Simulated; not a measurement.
# CH₅GeNO₂: single points with varied inputs, part 2 of 2

Gaussian basis; the settings change from run to run. Earlier steps stand in the parts before.

## 7. B3LYP/6-31G*

This run has charge -1, multiplicity 2, D4 dispersion, relativity set to none, the search for lower states set to off.

in.yaml reads:

```yaml
crystal:
  periodic: [false, false, false]
  atoms:
    - {symbol: O, position_ang: [-0.992622, 0.644709, 1.807339]}
    - {symbol: C, position_ang: [0.186997, 0.435600, 1.656855]}
    - {symbol: N, position_ang: [0.722172, -0.109645, 0.534603]}
    - {symbol: Ge, position_ang: [-0.351278, -0.645912, -0.889136]}
    - {symbol: O, position_ang: [-0.931698, 0.754101, -1.801311]}
    - {symbol: H, position_ang: [0.934339, 0.675231, 2.437935]}
    - {symbol: H, position_ang: [1.719672, -0.254936, 0.532681]}
    - {symbol: H, position_ang: [0.611697, -1.486978, -1.747002]}
    - {symbol: H, position_ang: [-1.593742, -1.373466, -0.398453]}
    - {symbol: H, position_ang: [-0.222437, 1.310098, -2.130709]}
basis:
  gaussian: {orbitals: "6-31G*"}
total_charge: -1
magnetization: {spin_polarized: true, initial_magnetization: 1}
hamiltonian: {xc: {name: B3LYP}, dispersion: d4, pseudopotentials: {relativity: none}}
scf: {lower_state_search: off}
output: {forces: true}
```

Launch:

```bash
> dft run in.yaml --threads 4 --pin off --events-out ev --progress --plain --max-ram 10444MiB
```

Log, cut to the lines that bear on the results:

```text
Functional definition: B3LYP
  name "B3LYP"
  cite "Stephens, Devlin, Chabalowski & Frisch, J. Phys. Chem. 98, 11623 (1994) doi:10.1021/j100096a001"
  cite "Becke, Phys. Rev. A 38, 3098 (1988) doi:10.1103/PhysRevA.38.3098"
  cite "Lee, Yang & Parr, Phys. Rev. B 37, 785 (1988) doi:10.1103/PhysRevB.37.785"
  cite "Vosko, Wilk & Nusair, Can. J. Phys. 58, 1200 (1980) doi:10.1139/p80-159"
[...]
1004 factors; integrals over basis functions are off by at most 7.0e-4 eV
[...]
mean field -63213.02274688 eV, -2323.0357386220 hartree, gradient 9.4e-6 eV, S^2 0.753613; 0 other end points of the search recorded, 0 dependent functions left out
[...]
reference -63213.02301395 eV, -2323.0357484367 hartree; 34, 33 occupied and 71, 72 virtual orbitals, 1004 factors
Total energy: -63213.39747818 eV, -2323.0495097434 hartree
[...]
Atom 1 at     0.186997     0.435600     1.656855 Å, force     2.660341    -0.193229    -0.073464 eV/Å
Atom 2 at     0.722172    -0.109645     0.534603 Å, force     0.194724    -0.181034     0.110248 eV/Å
Atom 3 at    -0.351278    -0.645912    -0.889136 Å, force     0.775619    -0.945440     0.209790 eV/Å
Atom 4 at    -0.931698     0.754101    -1.801311 Å, force    -2.195847     0.763725    -0.506994 eV/Å
Atom 5 at     0.934339     0.675231     2.437935 Å, force     0.297651     0.067207     0.193289 eV/Å
Atom 6 at     1.719672    -0.254936     0.532681 Å, force     0.203461    -0.084148    -0.081700 eV/Å
Atom 7 at     0.611697    -1.486978    -1.747002 Å, force     0.205008    -0.395918    -0.019977 eV/Å
Atom 8 at    -1.593742    -1.373466    -0.398453 Å, force    -0.197810    -0.073942    -0.030228 eV/Å
Atom 9 at    -0.222437     1.310098    -2.130709 Å, force     1.202655     0.560516    -0.335910 eV/Å
Dipole moment:     0.773129    -0.190140    -0.121845 e Å
Checks for a lower state left out: stability, starts, cluster_reference, orbital_swaps, neighbouring_geometries, increment
```

Run time: 1.3 s. Hardware: 4 threads of Intel Xeon 6975P-C, shared host.

Largest force 3.227 eV/Å, ⟨S²⟩ 0.754.

## 8. B3LYP5/STO-3G

Options: atoms shaken by 0.03 Å, finite nuclei.

in.yaml reads:

```yaml
crystal:
  periodic: [false, false, false]
  atoms:
    - {symbol: O, position_ang: [-0.983387, 0.669233, 1.849709]}
    - {symbol: C, position_ang: [0.157845, 0.380235, 1.655546]}
    - {symbol: N, position_ang: [0.731510, -0.146608, 0.527351]}
    - {symbol: Ge, position_ang: [-0.347322, -0.709162, -0.908770]}
    - {symbol: O, position_ang: [-0.935715, 0.777582, -1.787358]}
    - {symbol: H, position_ang: [0.908946, 0.697795, 2.444355]}
    - {symbol: H, position_ang: [1.694411, -0.235105, 0.546740]}
    - {symbol: H, position_ang: [0.661597, -1.439651, -1.703018]}
    - {symbol: H, position_ang: [-1.613053, -1.382690, -0.405166]}
    - {symbol: H, position_ang: [-0.216789, 1.312341, -2.083364]}
basis:
  gaussian: {orbitals: STO-3G, nuclear_model: gaussian}
hamiltonian: {xc: {name: B3LYP5}}
output: {forces: true}
```

The command is unchanged.

Log, cut to the lines that bear on the results:

```text
Functional definition: B3LYP5
  name "B3LYP5"
  cite "Stephens, Devlin, Chabalowski & Frisch, J. Phys. Chem. 98, 11623 (1994) doi:10.1021/j100096a001"
  cite "Becke, Phys. Rev. A 38, 3098 (1988) doi:10.1103/PhysRevA.38.3098"
  cite "Lee, Yang & Parr, Phys. Rev. B 37, 785 (1988) doi:10.1103/PhysRevB.37.785"
  cite "Vosko, Wilk & Nusair, Can. J. Phys. 58, 1200 (1980) doi:10.1139/p80-159"
[...]
542 factors; integrals over basis functions are off by at most 4.3e-5 eV
[...]
mean field -62471.06295881 eV, -2295.7692193291 hartree, gradient 1.0e-5 eV, S^2 0.000000; 0 other end points of the search recorded, 0 dependent functions left out
[...]
reference -62471.06313914 eV, -2295.7692259559 hartree; 33, 33 occupied and 10, 10 virtual orbitals, 542 factors
Total energy: -62471.06313914 eV, -2295.7692259559 hartree
Atom 0 at    -0.983387     0.669233     1.849709 Å, force    -6.633763     0.823175     0.242805 eV/Å
Atom 1 at     0.157845     0.380235     1.655546 Å, force     5.084215     1.004604     2.229551 eV/Å
Atom 2 at     0.731510    -0.146608     0.527351 Å, force    -5.005919    -1.337347    -3.492767 eV/Å
Atom 3 at    -0.347322    -0.709162    -0.908770 Å, force     0.492448     1.158513     0.389366 eV/Å
Atom 4 at    -0.935715     0.777582    -1.787358 Å, force    -3.890077    -4.112543     2.349522 eV/Å
Atom 5 at     0.908946     0.697795     2.444355 Å, force     0.755017    -0.560272    -0.294613 eV/Å
Atom 6 at     1.694411    -0.235105     0.546740 Å, force     4.393400    -0.518124    -0.012450 eV/Å
Atom 7 at     0.661597    -1.439651    -1.703018 Å, force    -1.036129     0.401711     0.593352 eV/Å
Atom 8 at    -1.613053    -1.382690    -0.405166 Å, force     1.750157     0.878701    -0.737792 eV/Å
Atom 9 at    -0.216789     1.312341    -2.083364 Å, force     4.090652     2.261583    -1.266975 eV/Å
Dipole moment:     0.612193    -0.279480    -0.371940 e Å
```

Wall time 0.4 s (4 threads of Intel Xeon 6975P-C, shared host).

Largest force 6.689 eV/Å, dipole 3.69 D.

## 9. PBE-QIDH/def2-mTZVP

This run has charge -1, multiplicity 2, coordinates scaled by 0.92, density fitting with cc-pVTZ-jkfit.

in.yaml reads:

```yaml
crystal:
  periodic: [false, false, false]
  atoms:
    - {symbol: O, position_ang: [-0.913212, 0.593133, 1.662752]}
    - {symbol: C, position_ang: [0.172037, 0.400752, 1.524306]}
    - {symbol: N, position_ang: [0.664398, -0.100873, 0.491835]}
    - {symbol: Ge, position_ang: [-0.323175, -0.594239, -0.818005]}
    - {symbol: O, position_ang: [-0.857162, 0.693773, -1.657206]}
    - {symbol: H, position_ang: [0.859592, 0.621213, 2.242900]}
    - {symbol: H, position_ang: [1.582098, -0.234541, 0.490066]}
    - {symbol: H, position_ang: [0.562761, -1.368020, -1.607242]}
    - {symbol: H, position_ang: [-1.466243, -1.263589, -0.366577]}
    - {symbol: H, position_ang: [-0.204642, 1.205290, -1.960253]}
basis:
  gaussian: {orbitals: def2-mTZVP, fitting: {mean_field: cc-pVTZ-jkfit}}
total_charge: -1
magnetization: {spin_polarized: true, initial_magnetization: 1}
hamiltonian: {xc: {name: PBE-QIDH}}
output: {forces: true}
```

Same command.

Log, cut to the lines that bear on the results:

```text
Functional definition: PBE-QIDH
  name "PBE-QIDH"
  cite "Brémond, Sancho-García, Pérez-Jiménez & Adamo, J. Chem. Phys. 141, 031101 (2014) doi:10.1063/1.4890314"
  cite "Perdew, Burke & Ernzerhof, Phys. Rev. Lett. 77, 3865 (1996) doi:10.1103/PhysRevLett.77.3865"
[...]
673 factors; integrals over basis functions are off by at most 1.6e-1 eV
[...]
mean field -63183.64737492 eV, -2321.9562136138 hartree, gradient 9.7e-6 eV, S^2 0.751829; 4 other end points of the search recorded, 0 dependent functions left out
13 core orbitals not correlated: weight in the atoms' cores, before any rotation towards them, 1.000 or more for the frozen orbitals, at most 0.000 for the correlated occupied ones
reference -63183.64738694 eV, -2321.9562140557 hartree; 21, 20 occupied and 103, 104 virtual orbitals, 673 factors
second order -27.86553704 eV of doubles, -0.00000000 eV of singles
[...]
Atom 0 at    -0.913212     0.593133     1.662752 Å, force   -14.178792     2.899128     2.579777 eV/Å
Atom 1 at     0.172037     0.400752     1.524306 Å, force     8.246908    -0.800314     1.157745 eV/Å
Atom 2 at     0.664398    -0.100873     0.491835 Å, force     0.984750    -1.621620    -1.309152 eV/Å
Atom 3 at    -0.323175    -0.594239    -0.818005 Å, force     0.601606    -2.215438    -0.917037 eV/Å
Atom 4 at    -0.857162     0.693773    -1.657206 Å, force    -7.438627     0.743157    -0.787690 eV/Å
Atom 5 at     0.859592     0.621213     2.242900 Å, force     2.652673     1.064202     2.749223 eV/Å
Atom 6 at     1.582098    -0.234541     0.490066 Å, force     4.919730    -0.405927    -0.474062 eV/Å
Atom 7 at     0.562761    -1.368020    -1.607242 Å, force     1.773925    -1.954036    -1.493053 eV/Å
Atom 8 at    -1.466243    -1.263589    -0.366577 Å, force    -2.650144    -1.510339     0.954558 eV/Å
Atom 9 at    -0.204642     1.205290    -1.960253 Å, force     5.087972     3.801187    -2.460309 eV/Å
Dipole moment:     0.474531    -0.776058     0.602655 e Å
```

It took 7.5 s on 4 threads of Intel Xeon 6975P-C, shared host.

Largest force 14.700 eV/Å, ⟨S²⟩ 0.752.

## 10. HSE06/def2-TZVP

This run has charge +1, multiplicity 2, D3(BJ) with three-body dispersion.

in.yaml reads:

```yaml
crystal:
  periodic: [false, false, false]
  atoms:
    - {symbol: O, position_ang: [-0.992622, 0.644709, 1.807339]}
    - {symbol: C, position_ang: [0.186997, 0.435600, 1.656855]}
    - {symbol: N, position_ang: [0.722172, -0.109645, 0.534603]}
    - {symbol: Ge, position_ang: [-0.351278, -0.645912, -0.889136]}
    - {symbol: O, position_ang: [-0.931698, 0.754101, -1.801311]}
    - {symbol: H, position_ang: [0.934339, 0.675231, 2.437935]}
    - {symbol: H, position_ang: [1.719672, -0.254936, 0.532681]}
    - {symbol: H, position_ang: [0.611697, -1.486978, -1.747002]}
    - {symbol: H, position_ang: [-1.593742, -1.373466, -0.398453]}
    - {symbol: H, position_ang: [-0.222437, 1.310098, -2.130709]}
basis:
  gaussian: {orbitals: def2-TZVP}
total_charge: 1
magnetization: {spin_polarized: true, initial_magnetization: 1}
hamiltonian: {xc: {name: HSE06}, dispersion: d3bjatm}
```

Launched as before.

Log, cut to the lines that bear on the results:

```text
Functional definition: HSE06
  name "HSE06"
  cite "Heyd, Scuseria & Ernzerhof, J. Chem. Phys. 118, 8207 (2003) doi:10.1063/1.1564060"
  cite "Krukau, Vydrov, Izmaylov & Scuseria, J. Chem. Phys. 125, 224106 (2006) doi:10.1063/1.2404663"
  cite "Heyd & Scuseria, J. Chem. Phys. 120, 7274 (2004) doi:10.1063/1.1668634"
  cite "Ernzerhof & Perdew, J. Chem. Phys. 109, 3313 (1998) doi:10.1063/1.476928"
  cite "Perdew, Burke & Ernzerhof, Phys. Rev. Lett. 77, 3865 (1996) doi:10.1103/PhysRevLett.77.3865"
  parent pbe
[...]
  # The whole range is PBE's own exchange, as in plane waves. The composition of these papers is wPBEh.
[...]
1258 factors; their error is unknown
92 factors; integrals over basis functions are off by at most 3.1e-7 eV
[...]
mean field -63200.04697297 eV, -2322.5588877261 hartree, gradient 1.4e-5 eV, S^2 0.758202; 6 other end points of the search recorded, 0 dependent functions left out
reference -63200.04701056 eV, -2322.5588891076 hartree; 33, 32 occupied and 169, 170 virtual orbitals, 1258 factors
Total energy: -63200.17935671 eV, -2322.5637527390 hartree
```

Run time: 8 s. Hardware: 4 threads of Intel Xeon 6975P-C, shared host; peak memory 0.85 GiB.

⟨S²⟩ 0.758.

## 11. The runs in one table

```tsv
level	charge	multiplicity	geometry	functions	energy (eV)	time
B2PLYP/ANO-RCC-VTZP	-1	2	scaled	233	-63806.717	20 s
PBEsol/aug-cc-pVTZ	1	2	scaled	358	-63135.300	28 s
wB97/def2-mTZVPP	0	1	shaken	152	-63215.096	2.2 s
BLYP/def2-SVP	-1	2	relaxed, point charge	113	-63213.169	6 s
BLYP/def2-TZVPD	0	1	shaken	253	-63224.472	1.9 s
B3LYP/6-31G*	-1	2	relaxed	105	-63213.397	1.3 s
B3LYP5/STO-3G	0	1	shaken	43	-62471.063	0.4 s
PBE-QIDH/def2-mTZVP	-1	2	scaled	137	-63192.936	7.5 s
HSE06/def2-TZVP	1	2	relaxed	202	-63200.179	8 s
```

## 12. Results

What follows sums up all 2 parts.

| quantity | value |
| --- | --- |
| runs | 9 |
| quickest | B3LYP5/STO-3G, 0.4 s |
| slowest | PBEsol/aug-cc-pVTZ, 28 s |

In words: The runs differ in state or geometry as well as level, so their energies can't be set against each other. Run time spans a factor of 69, from B3LYP5/STO-3G to PBEsol/aug-cc-pVTZ. The jobs differ in tasks and options as well as level.
